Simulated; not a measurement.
input.yaml

```yaml
crystal:
  lattice:
    - [0.0, 4.2112, 4.2112]
    - [4.2112, 0.0, 4.2112]
    - [4.2112, 4.2112, 0.0]
  atoms:
    - { symbol: Mg, position: [0.0, 0.0, 0.0] }
    - { symbol: O, position: [0.25, 0.25, 0.25] }
    - { symbol: Mg, position: [0.0, 0.0, 0.5] }
    - { symbol: O, position: [0.25, 0.25, 0.75] }
    - { symbol: Mg, position: [0.0, 0.5, 0.0] }
    - { symbol: O, position: [0.25, 0.75, 0.25] }
    - { symbol: Mg, position: [0.0, 0.5, 0.5] }
    - { symbol: O, position: [0.25, 0.75, 0.75] }
    - { symbol: Mg, position: [0.5, 0.0, 0.0] }
    - { symbol: O, position: [0.75, 0.25, 0.25] }
    - { symbol: Mg, position: [0.5, 0.0, 0.5] }
    - { symbol: O, position: [0.75, 0.25, 0.75] }
    - { symbol: Mg, position: [0.5, 0.5, 0.0] }
    - { symbol: O, position: [0.75, 0.75, 0.25] }
    - { symbol: Mg, position: [0.5, 0.5, 0.5] }
    - { symbol: O, position: [0.75, 0.75, 0.75] }
    - { symbol: Na, position: [1.11744037, 0.62808093, 0.63279948], spin: 1.0 }
magnetization:
  spin_polarized: true
basis:
  ecutwfc: 420.0
kpoints:
  mp_grid: { grid: [3, 3, 3] }
hamiltonian:
  xc: pbe
  pseudopotentials: { kind: paw, paw: { folder: soft_1 } }
scf:
  occupations: { method: gaussian, width: 0.05 }
  lower_state_search: "off"
relax:
  f_tol: 0.03
  max_steps: 60
  adjacent_minimum: "off"
```

Launched with:

```bash
$ dft run input.yaml --threads 4 --pin off --max-ram 10240MiB --backend cpu --events-out ev --progress --plain --runs-dir out
```

Hardware: 4 threads of Arm Neoverse V2, on a shared host.

Problem. Roughly how long does this run take, and how much memory?

Solution. 40 s, with a peak of 0.68 GiB, for 6 ionic steps.
